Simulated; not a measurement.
# C: a line through an energy map

One line of a two-coordinate grid on C (P6_3/mmc, No. 194; 4 atoms in the cell): c/a of the conventional cell is varied, at volume per atom = 6.166 Å³.

A COD entry behind a cell of this session may itself be a prediction, so a difference from it is no test against experiment.

Computed with an electronic-structure code (DFT PBE, scalar-relativistic, plane waves, PAW, unless a step's input says otherwise).

13 further runs of the same task are left out: 13 set aside as unsound or not needed.

## (1) The system as given

It takes space group P6_3/mmc (No. 194, hexagonal). The conventional cell has a = 2.512 Å, b = 2.512 Å, c = 4.180 Å, α = 90.00°, β = 90.00°, γ = 120.00°. Around C (site symmetry 3m) lie 4 C at 1.54 to 1.57 Å.

Structure file:

```
CELL_PARAMETERS angstrom
2.51164 0.00000 0.00000
-1.25582 2.17514 0.00000
0.00000 0.00000 4.18024
ATOMIC_POSITIONS crystal
C 0.33333 0.66667 0.06273
C 0.66667 0.33333 0.56273
C 0.33333 0.66667 0.43727
C 0.66667 0.33333 0.93727
```

This cell was relaxed beforehand with the same method: volume 5.71 Å³/atom, gap on the mesh 3.36 eV.

## (2) Plan of the line

The energy is mapped over volume and the cell's shape.

- volume per atom: 7 values from 5.024 to 6.394 Å³
- c/a of the conventional cell: 7 values from 1.387 to 1.996

Relaxed at each point: the atoms inside the fixed cell. Energies count from the relaxed crystal. Points are written as (first, second).

## (3) The run at (6.166 Å³, 1.387)

input.yaml

```yaml
crystal:
  lattice:
    - [2.7380648496, 0.0, 0.0]
    - [-1.3690324248, 2.371233717, 0.0]
    - [0.0, 0.0, 3.7987911723]
  atoms:
    - { symbol: C, position: [0.3333333333, 0.6666666667, 0.0627322709] }
    - { symbol: C, position: [0.6666666667, 0.3333333333, 0.5627322709] }
    - { symbol: C, position: [0.3333333333, 0.6666666667, 0.4372677291] }
    - { symbol: C, position: [0.6666666667, 0.3333333333, 0.9372677291] }
basis:
  ecutwfc: 520.0
kpoints:
  mp_grid: { grid: [12, 12, 6] }
hamiltonian:
  xc: pbe
scf:
  occupations: { method: gaussian, width: 0.05 }
output:
  forces: true
  stress: true
  eigenvalues: true
relax:
  adjacent_minimum: "off"
  f_tol: 0.01
  max_steps: 30
```

Started as:

```bash
> dft run input.yaml --threads 1 --pin off --max-ram 2048MiB --backend cpu --events-out ev --progress --plain --runs-dir out
```

Standard output, cut to the lines that bear on the results:

```text
Warning: output.stress: scf.convergence.dr2_threshold = 1e-7 eV (the SCF's general default) is looser than the 4e-10 eV advised for a printed stress (1e-10 eV for each atom of the cell: 4). What an SCF threshold leaves in a stress goes as its square root, and in the free energy as the [...]
Warning: RAYON_NUM_THREADS=1 ignored (pool sized by the plan → 1); use --threads N
[...]
Pseudopotentials: kind: paw
Pseudopotential: C, paw, valence charge 4, recommended cutoff 420 eV (normal), C.paw
Functional definition: PBE
[...]
Crystal: 4 atoms, lattice volume = 24.664 Å³
Basis set: ecut = 520 eV, 675 PW (Γ), exchange–correlation on 48×48×60 points (8 copies of the dense FFT grid, shifted against one another)
Bands: 12, of which v1, the nominal top of the filled ones, is band 8 counted from 1 (7 counted from 0)
Symmetry: 24 space group operations
Space group: P63/mmc (ITA 194), of the structure as read, at distance tolerance 2.9e-5 Å
k-points: 76 of 864
[...]
SCF iter   1: F=—  HF=-1000.997760 eV  |F-HF|=—  |Δ(HF+E_count)|=         —  Δρ=7.32e-3  dr2=6.06e-3  ethr=1.77e-3  ⟨swp⟩=5.8  Hψ=5320  notcnv=0
[...]
relax step   1: F+E_penalty+E_count = -1000.99663128 eV  Δ(F+E_penalty+E_count) = +0.000e0 eV  max|allowed force component| = 1.244e0 eV/Å  Δτ_max = 0.0000 Å  (6 SCF iters, dr2 threshold 2.50e-6 eV, accepted)
[...]
relax step   4: F+E_penalty+E_count = -1001.02696704 eV  Δ(F+E_penalty+E_count) = -1.251e-8 eV  max|allowed force component| = 1.239e-2 eV/Å  Δτ_max = 0.0000 Å  (3 SCF iters, accepted)
[...]
relax step   5: F+E_penalty+E_count = -1001.02697022 eV  Δ(F+E_penalty+E_count) = -3.180e-6 eV  max|allowed force component| = 6.550e-4 eV/Å  Δτ_max = 0.0001 Å  (2 SCF iters, accepted)
SCF converged after 2 iterations
Free energy (F): -1001.026970 eV
[...]
E sigma→0 (E₀):  -1001.026970 eV
Fermi energy:    13.263596 eV
[...]
--- Forces (eV/Å), atoms counted from 1 ---
  atom   1  C     -0.00000000    -0.00000000     0.00065497
  atom   2  C      0.00000000     0.00000000     0.00065497
  atom   3  C     -0.00000000    -0.00000000    -0.00065497
  atom   4  C      0.00000000     0.00000000    -0.00065497
[...]
--- Stress (GPa, compression-positive) ---
      -83.299276       0.000000       0.000000
        0.000000     -83.299276       0.000000
        0.000000       0.000000     132.345345
  P = ⅓ Tr σ = -11.4177 GPa (-114.177 kbar)
--- Band table (eV; the first three rows and the last of 76) ---
  k-point 0: bands = ["-8.6620", "-0.7819", "-0.7763", "7.6326", "7.6326", "11.1468", "12.5254", "12.5254", "14.9600", "15.1166", "15.1166", "19.9340"]
[...]
--- Relaxed structure (5 steps of the walk, 5 accepted, 0 SCFs on fresh bases) ---
  F+E_penalty+E_count = -1001.02697022 eV   max|allowed force component| = 6.550e-4 eV/Å
  atoms:
    - { symbol: C, position: [0.3333333333333333, 0.6666666666666666, 0.05947138315595162] }
    - { symbol: C, position: [0.6666666666666666, 0.3333333333333333, 0.5594713831559516] }
    - { symbol: C, position: [0.3333333333333333, 0.6666666666666666, 0.44052861684404837] }
    - { symbol: C, position: [0.6666666666666666, 0.3333333333333333, 0.9405286168440484] }
```

Wall time 11 s (1 thread of Intel Xeon Platinum 8175M at 2.50GHz (Skylake/Cascade Lake), shared host); peak memory 0.38 GiB.

The steps of the relaxation:

| step | energy from step 1 (eV/cell) | largest force component (eV/Å) |
| --- | --- | --- |
| 1 | 0.0000 | 1.2435 |
| 2 | -0.0260 | 0.4638 |
| 3 | -0.0303 | 0.0121 |
| 4 | -0.0303 | 0.0124 |
| 5 | -0.0303 | 0.0007 |

Step 1 is the start.

On the map this point reads 530 meV/atom.

## (4) The run at (6.166 Å³, 1.474)

Edit input.yaml of step 3 so:

```diff
@@ -2,5 +2,5 @@
   lattice:
-    - [2.7380648496, 0.0, 0.0]
-    - [-1.3690324248, 2.371233717, 0.0]
-    - [0.0, 0.0, 3.7987911723]
+    - [2.6832357054, 0.0, 0.0]
+    - [-1.3416178527, 2.3237502852, 0.0]
+    - [0.0, 0.0, 3.9556260769]
   atoms:
```

Started as:

```bash
> dft run input.yaml --threads 1 --pin off --max-ram 2048MiB --backend cpu --events-out ev --progress --plain --runs-dir out
```

Standard output, cut to the lines that bear on the results:

```text
[...]
relax step   4: F+E_penalty+E_count = -1002.13115723 eV  Δ(F+E_penalty+E_count) = -1.576e-9 eV  max|allowed force component| = 2.120e-3 eV/Å  Δτ_max = 0.0000 Å  (2 SCF iters, accepted)
SCF converged after 2 iterations
Free energy (F): -1002.131157 eV
[...]
E sigma→0 (E₀):  -1002.131157 eV
Fermi energy:    13.586409 eV
[...]
--- Forces (eV/Å), atoms counted from 1 ---
  atom   1  C      0.00000000     0.00000000    -0.00211964
  atom   2  C      0.00000000    -0.00000000    -0.00211964
  atom   3  C     -0.00000000     0.00000000     0.00211964
  atom   4  C      0.00000000    -0.00000000     0.00211964
[...]
--- Stress (GPa, compression-positive) ---
      -67.195922       0.000000      -0.000000
       -0.000000     -67.195922      -0.000000
       -0.000000      -0.000000      72.109496
  P = ⅓ Tr σ = -20.7608 GPa (-207.608 kbar)
--- Band table (eV; the first three rows and the last of 76) ---
  k-point 0: bands = ["-8.6041", "-1.7039", "-0.7840", "8.1786", "8.1786", "11.4202", "12.3437", "12.3437", "15.6799", "15.6799", "16.3908", "19.5864"]
[...]
--- Relaxed structure (4 steps of the walk, 4 accepted, 0 SCFs on fresh bases) ---
  F+E_penalty+E_count = -1002.13115723 eV   max|allowed force component| = 2.120e-3 eV/Å
  atoms:
    - { symbol: C, position: [0.3333333333333333, 0.6666666666666666, 0.06149563499867219] }
    - { symbol: C, position: [0.6666666666666666, 0.3333333333333333, 0.561495634998672] }
    - { symbol: C, position: [0.3333333333333333, 0.6666666666666666, 0.4385043650013278] }
    - { symbol: C, position: [0.6666666666666666, 0.3333333333333333, 0.9385043650013278] }
```

It took 8.1 s on 1 thread of Intel Xeon Platinum 8175M at 2.50GHz (Skylake/Cascade Lake), shared host; peak memory 0.37 GiB.

On the map this point reads 254 meV/atom.

## (5) Grid point (6.166 Å³, 1.566)

Edit input.yaml of step 4 so:

```diff
@@ -2,5 +2,5 @@
   lattice:
-    - [2.6832357054, 0.0, 0.0]
-    - [-1.3416178527, 2.3237502852, 0.0]
-    - [0.0, 0.0, 3.9556260769]
+    - [2.6295215549, 0.0, 0.0]
+    - [-1.3147607774, 2.2772324663, 0.0]
+    - [0.0, 0.0, 4.1188825635]
   atoms:
```

Started as:

```bash
> dft run input.yaml --threads 1 --pin off --max-ram 2048MiB --backend cpu --events-out ev --progress --plain --runs-dir out
```

Standard output, cut to the lines that bear on the results:

```text
Warning: output.stress: scf.convergence.dr2_threshold = 1e-7 eV (the SCF's general default) is looser than the 4e-10 eV advised for a printed stress (1e-10 eV for each atom of the cell: 4). What an SCF threshold leaves in a stress goes as its square root, and in the free energy as the [...]
Warning: RAYON_NUM_THREADS=1 ignored (pool sized by the plan → 1); use --threads N
[...]
[... 3 set-up lines as earlier in the session ...]
[...]
Crystal: 4 atoms, lattice volume = 24.664 Å³
Basis set: ecut = 520 eV, 651 PW (Γ), exchange–correlation on 40×40×64 points (8 copies of the dense FFT grid, shifted against one another)
Bands: 12, of which v1, the nominal top of the filled ones, is band 8 counted from 1 (7 counted from 0)
[... 2 set-up lines as earlier in the session ...]
k-points: 76 of 864
[...]
--- Forces (eV/Å), atoms counted from 1 ---
  atom   1  C     -0.00000000     0.00000000    -0.00007007
  atom   2  C      0.00000000    -0.00000000    -0.00007007
  atom   3  C     -0.00000000     0.00000000     0.00007007
  atom   4  C      0.00000000    -0.00000000     0.00007007
[...]
--- Stress (GPa, compression-positive) ---
      -48.904997       0.000000       0.000000
        0.000000     -48.904997       0.000000
        0.000000       0.000000      17.544528
  P = ⅓ Tr σ = -26.7552 GPa (-267.552 kbar)
--- Band table (eV; the first three rows and the last of 76) ---
  k-point 0: bands = ["-8.5635", "-2.5821", "-0.7325", "8.7294", "8.7294", "11.6034", "12.2054", "12.2054", "16.2906", "16.2906", "17.8117", "18.6945"]
[...]
--- Relaxed structure (3 steps of the walk, 3 accepted, 0 SCFs on fresh bases) ---
  F+E_penalty+E_count = -1002.76914035 eV   max|allowed force component| = 7.007e-5 eV/Å
  atoms:
    - { symbol: C, position: [0.33333333333333326, 0.6666666666666665, 0.06254964947259244] }
    - { symbol: C, position: [0.6666666666666666, 0.3333333333333333, 0.5625496494725926] }
    - { symbol: C, position: [0.33333333333333326, 0.6666666666666665, 0.43745035052740755] }
    - { symbol: C, position: [0.6666666666666666, 0.3333333333333333, 0.9374503505274073] }
```

It took 5.9 s on 1 thread of Intel Xeon Platinum 8175M at 2.50GHz (Skylake/Cascade Lake), shared host; peak memory 0.37 GiB.

Step by step:

| step | E - E(step 1) (eV/cell) | largest force component (eV/Å) |
| --- | --- | --- |
| 1 | 0.0000 | 0.0545 |
| 2 | -0.0001 | 0.0249 |
| 3 | -0.0001 | 0.0001 |

Step 1 is the start.

Energy on the map's scale: 94 meV/atom.

(Continued in part 2 of 2.)
